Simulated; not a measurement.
# SiO2: how settings move the results, part 2 of 2

Aim, for SiO2: sweep the k-point mesh, then sweep the k-point mesh shifted by half a step.

DFT LDA, scalar-relativistic, plane waves, PAW.

## (10) K-point mesh shifted by half a step: 2×2×2

Input file input.yaml:

```yaml
crystal:
  lattice:
    - [-2.37405, 2.37405, 3.744]
    - [2.37405, -2.37405, 3.744]
    - [2.37405, 2.37405, -3.744]
  atoms:
    - { symbol: Si, position: [0.0, 0.0, 0.0] }
    - { symbol: Si, position: [0.75, 0.25, 0.5] }
    - { symbol: O, position: [0.99838, 0.625, 0.87338] }
    - { symbol: O, position: [0.375, 0.24838, 0.37338] }
    - { symbol: O, position: [0.75162, 0.125, 0.12662] }
    - { symbol: O, position: [0.875, 0.00162, 0.62662] }
basis:
  ecutwfc: 420
kpoints:
  mp_grid: { grid: [2, 2, 2], shift: [0.5, 0.5, 0.5] }
hamiltonian:
  xc: lda
scf:
  occupations: { method: gaussian, width: 0.02 }
output:
  forces: true
  stress: true
  eigenvalues: true
```

The run is started by

```sh
dft run input.yaml --threads 1 --pin off --max-ram 2560MiB --backend cpu --events-out ev --progress --plain --runs-dir out
```

Log:

```text
Warning: RAYON_NUM_THREADS=1 ignored (pool sized by the plan → 1); use --threads N
Engine: dft, x86_64-unknown-linux-gnu
Pseudopotentials: kind: paw
Pseudopotential: Si, paw, valence charge 4, recommended cutoff 420 eV (normal), Si.paw
Pseudopotential: O, paw, valence charge 6, recommended cutoff 420 eV (normal), O.paw
Functional definition: SPW92
  exchange = slater_x
  correlation = pw_c
Crystal: 6 atoms, lattice volume = 84.406 Å³
Basis set: ecut = 420 eV, 1637 PW (Γ)
Bands: 22, of which v1, the nominal top of the filled ones, is band 16 counted from 1 (15 counted from 0)
Symmetry: 8 space group operations
Space group: I-42d (ITA 122), of the structure as read, at distance tolerance 4.4e-5 Å
k-points: 3 of 8 (time reversal used)
Non-local potential: Si, projectors of the file, l = 0: 2, l = 1: 2, l = 2: 2
Non-local potential: O, projectors of the file, l = 0: 2, l = 1: 2, l = 2: 1
PAW form: soft (Blöchl's): semilocal exchange-correlation on the pseudo side does not see the compensation charge
PAW frozen core: Si, regenerated for the run's functional, and the local potential with it (the file was generated under x = pbe(κ = 0.804, μ = 0.2195149727645171), c = pbe(β = 0.06672455060314922))
PAW frozen core: O, regenerated for the run's functional, and the local potential with it (the file was generated under x = pbe(κ = 0.804, μ = 0.2195149727645171), c = pbe(β = 0.06672455060314922))
PAW one-centre angular grid: Si, 110 points (default); XC on 64 Gauss nodes
PAW one-centre angular grid: O, 110 points (default); XC on 64 Gauss nodes
Initial density: superposition of atomic densities (neutral atoms: chi_scale 0, normalization atom), corrected by the library's trained network
Initial wavefunctions: pseudopotential atomic-orbital guess
Functional: x = slater, c = lda
SCF iter   1: F=—  HF=-3445.373759 eV  |F-HF|=—  |Δ(HF+E_count)|=         —  Δρ=1.23e-2  dr2=1.14e-1  ethr=1.77e-3  ⟨swp⟩=7.0  Hψ=393  notcnv=0
preconditioner: auto → none  [insulator: Δε(μ)=6.888 eV  Ē_g=16.312 eV  σ=0.020 eV  W_gap=1.00  n_scr=14 (ndim 8)  ℏωp=22.9 eV  f_vac=0.207  D(μ)=0.00/eV (n_scr^D=0)  ε∞_Penn≈3.0]
SCF iter   2: F=—  HF=-3445.346315 eV  |F-HF|=—  |Δ(HF+E_count)|=   2.74e-2  Δρ=6.04e-3  dr2=1.47e-2  ethr=3.58e-4  ⟨swp⟩=2.0  Hψ=137  notcnv=0  defer=5
SCF iter   3: F=—  HF=-3445.341383 eV  |F-HF|=—  |Δ(HF+E_count)|=   4.93e-3  Δρ=1.46e-3  dr2=6.95e-4  ethr=4.58e-5  ⟨swp⟩=2.0  Hψ=110  notcnv=0  defer=2
automatic band count: iteration 3 solves 21 bands in place of 22: the levels show a gap, and the empty bands left out lie too high to hold charge; the band table lists the bands solved (type scf.n_extra_bands for more)
SCF iter   4: F=—  HF=-3445.341130 eV  |F-HF|=—  |Δ(HF+E_count)|=   2.53e-4  Δρ=8.88e-5  dr2=4.62e-6  ethr=2.17e-6  ⟨swp⟩=2.0  Hψ=109  notcnv=0  defer=2
SCF iter   5: F=—  HF=-3445.341131 eV  |F-HF|=—  |Δ(HF+E_count)|=   1.05e-6  Δρ=3.57e-5  dr2=4.22e-7  ethr=1.44e-8  ⟨swp⟩=2.0  Hψ=100  notcnv=0  defer=2
SCF iter   6: F=-3445.341131 eV  HF=-3445.341131 eV  |F-HF|=2.18e-11  |Δ(HF+E_count)|=   3.28e-8  Δρ=3.11e-6  dr2=2.82e-9  ethr=3.13e-10  ⟨swp⟩=8.7  Hψ=295  notcnv=0
SCF 1 converged in 6 iterations: F = -3445.341131 eV  dr2 = 2.82e-9
SCF converged after 6 iterations
Free energy (F): -3445.341131 eV
Harris-Foulkes:  -3445.341131 eV  (|F-HF|=2.18e-11)
Internal energy: -3445.341131 eV  (E = F + TS)
E sigma→0 (E₀):  -3445.341131 eV
Fermi energy:    4.262965 eV
--- Per-component energies (eV) ---
  E_band       = -180.476674
  E_kinetic    = 798.839291
  E_local      = -2197.790440  (includes V_loc(G=0)·N_el)
  E_nonlocal   = 250.530628
  E_hartree    = 797.834753
  E_xc         = -401.148312
  E_vxc        = -469.401422  (∫ρ·V_xc dr)
  E_paw        = -1565.473711  (= ΣΔE_a)
  E_vpaw       = -158.335710  (= ΣTr[D̂ρ^β])
  E_aug_tail   = 0.010594  (compensation charges beyond the density's cutoff)
  E_ewald      = -1128.700283
  E_core_change = 0.556347  (= ΣΔE_core)
  E_smearing   = -0.000000  (= −TS)
  E_closure    = -0.000000  (closes the sum)
  Σ components = -3445.341131   (vs F -3445.341131, Δ=0.00e0)
--- Forces (eV/Å), atoms counted from 1 ---
  atom   1  Si    -0.00000000     0.00000000     0.00000000
  atom   2  Si    -0.00000000    -0.00000000     0.00000000
  atom   3  O      0.00000000    -0.29991420     0.00000000
  atom   4  O     -0.29991420     0.00000000     0.00000000
  atom   5  O      0.00000000     0.29991420    -0.00000000
  atom   6  O      0.29991420    -0.00000000    -0.00000000
  max |Σ_I F_I| component: 6.62e-24 eV/Å
--- Stress (GPa, compression-positive) ---
       -2.275211      -0.000000       0.000000
       -0.000000      -2.275211       0.000000
        0.000000       0.000000      -4.251082
  P = ⅓ Tr σ = -2.9338 GPa (-29.338 kbar)
--- Band table (eV) ---
  k-point 0: bands = ["-17.0309", "-17.0309", "-15.8838", "-15.8838", "-6.1388", "-6.1388", "-3.8891", "-3.8891", "-1.8295", "-1.8295", "-0.9044", "-0.9044", "0.0256", "0.0256", "0.5312", "0.5312", "10.0609", "10.0609", "10.5219", "10.5219", "12.2283"]
  k-point 1: bands = ["-17.7617", "-16.2411", "-15.8265", "-15.8265", "-7.3549", "-4.6716", "-4.1963", "-4.1963", "-1.4669", "-1.2868", "-1.0827", "-0.7756", "-0.7756", "-0.2348", "0.7515", "0.7515", "7.7744", "9.7038", "10.7615", "10.7615", "12.1117"]
  k-point 2: bands = ["-17.5453", "-16.4982", "-15.8855", "-15.8153", "-7.0160", "-5.0841", "-4.2802", "-3.7956", "-2.0004", "-1.4460", "-1.0949", "-0.7544", "-0.0504", "-0.0257", "0.3412", "0.6909", "8.7631", "10.0951", "10.9761", "11.1663", "11.5211"]
```

Run time: 0.55 s. Hardware: 1 thread of Oxide Virtual Turin-like (Zen 5), shared host; peak memory 0.3 GiB.

Result: -574.2235 eV/atom at zero smearing, pressure -2.93 GPa, largest force 0.300 eV/Å and a gap of 7.02 eV on the mesh.

## (11) K-point mesh shifted by half a step set to 4×4×4

input.yaml, as its differences from that of step 10:

```diff
@@ -15,3 +15,3 @@
 kpoints:
-  mp_grid: { grid: [2, 2, 2], shift: [0.5, 0.5, 0.5] }
+  mp_grid: { grid: [4, 4, 4], shift: [0.5, 0.5, 0.5] }
 hamiltonian:
```

The run is started by

```sh
dft run input.yaml --threads 1 --pin off --max-ram 2560MiB --backend cpu --events-out ev --progress --plain --runs-dir out
```

Log, shortened:

```text
Warning: RAYON_NUM_THREADS=1 ignored (pool sized by the plan → 1); use --threads N
[...]
[... 4 set-up lines as earlier in the session ...]
[...]
Crystal: 6 atoms, lattice volume = 84.406 Å³
Basis set: ecut = 420 eV, 1637 PW (Γ)
Bands: 22, of which v1, the nominal top of the filled ones, is band 16 counted from 1 (15 counted from 0)
[... 2 set-up lines as earlier in the session ...]
k-points: 11 of 64 (time reversal used)
[...]
SCF iter   1: F=—  HF=-3445.355356 eV  |F-HF|=—  |Δ(HF+E_count)|=         —  Δρ=1.20e-2  dr2=1.09e-1  ethr=1.77e-3  ⟨swp⟩=7.0  Hψ=1429  notcnv=0
[...]
SCF iter   6: F=-3445.323968 eV  HF=-3445.323968 eV  |F-HF|=5.34e-10  |Δ(HF+E_count)|=   7.74e-9  Δρ=2.66e-6  dr2=2.38e-9  ethr=3.13e-10  ⟨swp⟩=8.5  Hψ=1037  notcnv=0
[...]
SCF converged after 6 iterations
Free energy (F): -3445.323968 eV
[...]
E sigma→0 (E₀):  -3445.323968 eV
Fermi energy:    3.883507 eV
[...]
--- Forces (eV/Å), atoms counted from 1 ---
  atom   1  Si     0.00000000    -0.00000000    -0.00000000
  atom   2  Si     0.00000000     0.00000000     0.00000000
  atom   3  O     -0.00000000    -0.28785915     0.00000000
  atom   4  O     -0.28785915     0.00000000     0.00000000
  atom   5  O     -0.00000000     0.28785915     0.00000000
  atom   6  O      0.28785915    -0.00000000     0.00000000
[...]
--- Stress (GPa, compression-positive) ---
       -2.265081       0.000000       0.000000
       -0.000000      -2.265081       0.000000
        0.000000       0.000000      -4.284907
  P = ⅓ Tr σ = -2.9384 GPa (-29.384 kbar)
--- Band table (eV; the first three rows and the last of 11) ---
[... band rows left out ...]
[...]
```

Run time: 2.2 s. Hardware: 1 thread of Oxide Virtual Turin-like (Zen 5), shared host; peak memory 0.32 GiB.

This run gives -574.2207 eV/atom at zero smearing, pressure -2.94 GPa, largest force 0.288 eV/Å and a gap of 6.16 eV on the mesh.

## (12) K-point mesh shifted by half a step: 6×6×6

input.yaml, as its differences from that of step 11:

```diff
@@ -15,3 +15,3 @@
 kpoints:
-  mp_grid: { grid: [4, 4, 4], shift: [0.5, 0.5, 0.5] }
+  mp_grid: { grid: [6, 6, 6], shift: [0.5, 0.5, 0.5] }
 hamiltonian:
```

The run is started by

```sh
dft run input.yaml --threads 1 --pin off --max-ram 2560MiB --backend cpu --events-out ev --progress --plain --runs-dir out
```

Log, shortened:

```text
Warning: RAYON_NUM_THREADS=1 ignored (pool sized by the plan → 1); use --threads N
[...]
[... 4 set-up lines as earlier in the session ...]
[...]
Crystal: 6 atoms, lattice volume = 84.406 Å³
Basis set: ecut = 420 eV, 1637 PW (Γ)
Bands: 22, of which v1, the nominal top of the filled ones, is band 16 counted from 1 (15 counted from 0)
[... 2 set-up lines as earlier in the session ...]
k-points: 28 of 216 (time reversal used)
[...]
SCF iter   1: F=—  HF=-3445.355246 eV  |F-HF|=—  |Δ(HF+E_count)|=         —  Δρ=1.20e-2  dr2=1.09e-1  ethr=1.77e-3  ⟨swp⟩=7.1  Hψ=3656  notcnv=0
[...]
SCF iter   6: F=-3445.323838 eV  HF=-3445.323838 eV  |F-HF|=5.57e-10  |Δ(HF+E_count)|=   6.45e-9  Δρ=2.65e-6  dr2=2.39e-9  ethr=3.13e-10  ⟨swp⟩=9.1  Hψ=2669  notcnv=0
[...]
SCF converged after 6 iterations
Free energy (F): -3445.323838 eV
[...]
E sigma→0 (E₀):  -3445.323838 eV
Fermi energy:    3.804262 eV
[...]
--- Forces (eV/Å), atoms counted from 1 ---
  atom   1  Si     0.00000000    -0.00000000     0.00000000
  atom   2  Si     0.00000000     0.00000000     0.00000000
  atom   3  O     -0.00000000    -0.28790137    -0.00000000
  atom   4  O     -0.28790137    -0.00000000     0.00000000
  atom   5  O     -0.00000000     0.28790137     0.00000000
  atom   6  O      0.28790137     0.00000000    -0.00000000
[...]
--- Stress (GPa, compression-positive) ---
       -2.263729      -0.000000       0.000000
       -0.000000      -2.263729       0.000000
        0.000000       0.000000      -4.283400
  P = ⅓ Tr σ = -2.9370 GPa (-29.370 kbar)
--- Band table (eV; the first three rows and the last of 28) ---
[... band rows left out ...]
[...]
```

Wall time 5 s (1 thread of Oxide Virtual Turin-like (Zen 5), shared host); peak memory 0.35 GiB.

This run gives -574.2206 eV/atom at zero smearing, pressure -2.94 GPa, largest force 0.288 eV/Å and a gap of 5.97 eV on the mesh.

## (13) Summary: the k-point mesh shifted by half a step

Energies are per atom, extrapolated to zero smearing, and count from the base run (8×8×8 mesh through Γ, Gaussian smearing of 0.02 eV). Pressure is positive in compression.

| shifted mesh | ΔE (meV/atom) | pressure (GPa) | largest change of a force component (eV/Å) | gap on the mesh (eV) | irreducible points | SCF cycles | CPU time |
| --- | --- | --- | --- | --- | --- | --- | --- |
| 2×2×2 | -2.90 | -2.93 | 0.012 | 7.023 | 3 | 6 | 0.55 s |
| 4×4×4 | -0.04 | -2.94 | 0.000 | 6.161 | 11 | 6 | 2.2 s |
| 6×6×6 | -0.02 | -2.94 | 0.000 | 5.975 | 28 | 6 | 5 s |

Times: CPU seconds on a shared machine, a rough guide.

## (14) Summary of results

What follows sums up all 2 parts.

```
                                                 quantity                    value
  k-point mesh: within 10 and 1 meV/atom of 12×12×12 from             2×2×2; 4×4×4
largest energy shift, k-point mesh shifted by half a step  -2.90 meV/atom at 2×2×2
```

In words: In the sweep of the k-point mesh, 4×4×4 already comes within 1 meV/atom of the reference, and so do all later runs, at about 0.1 of the reference's time. That is measured against the best run here, which may itself be short of the limit. A mesh shows the true gap only if it holds both band edges, so the gap need not fall steadily as the mesh grows. Forces stay within 0.01 eV/Å of the reference from 2×2×2 on. The densest shifted mesh lands 0.02 meV/atom from the base run.
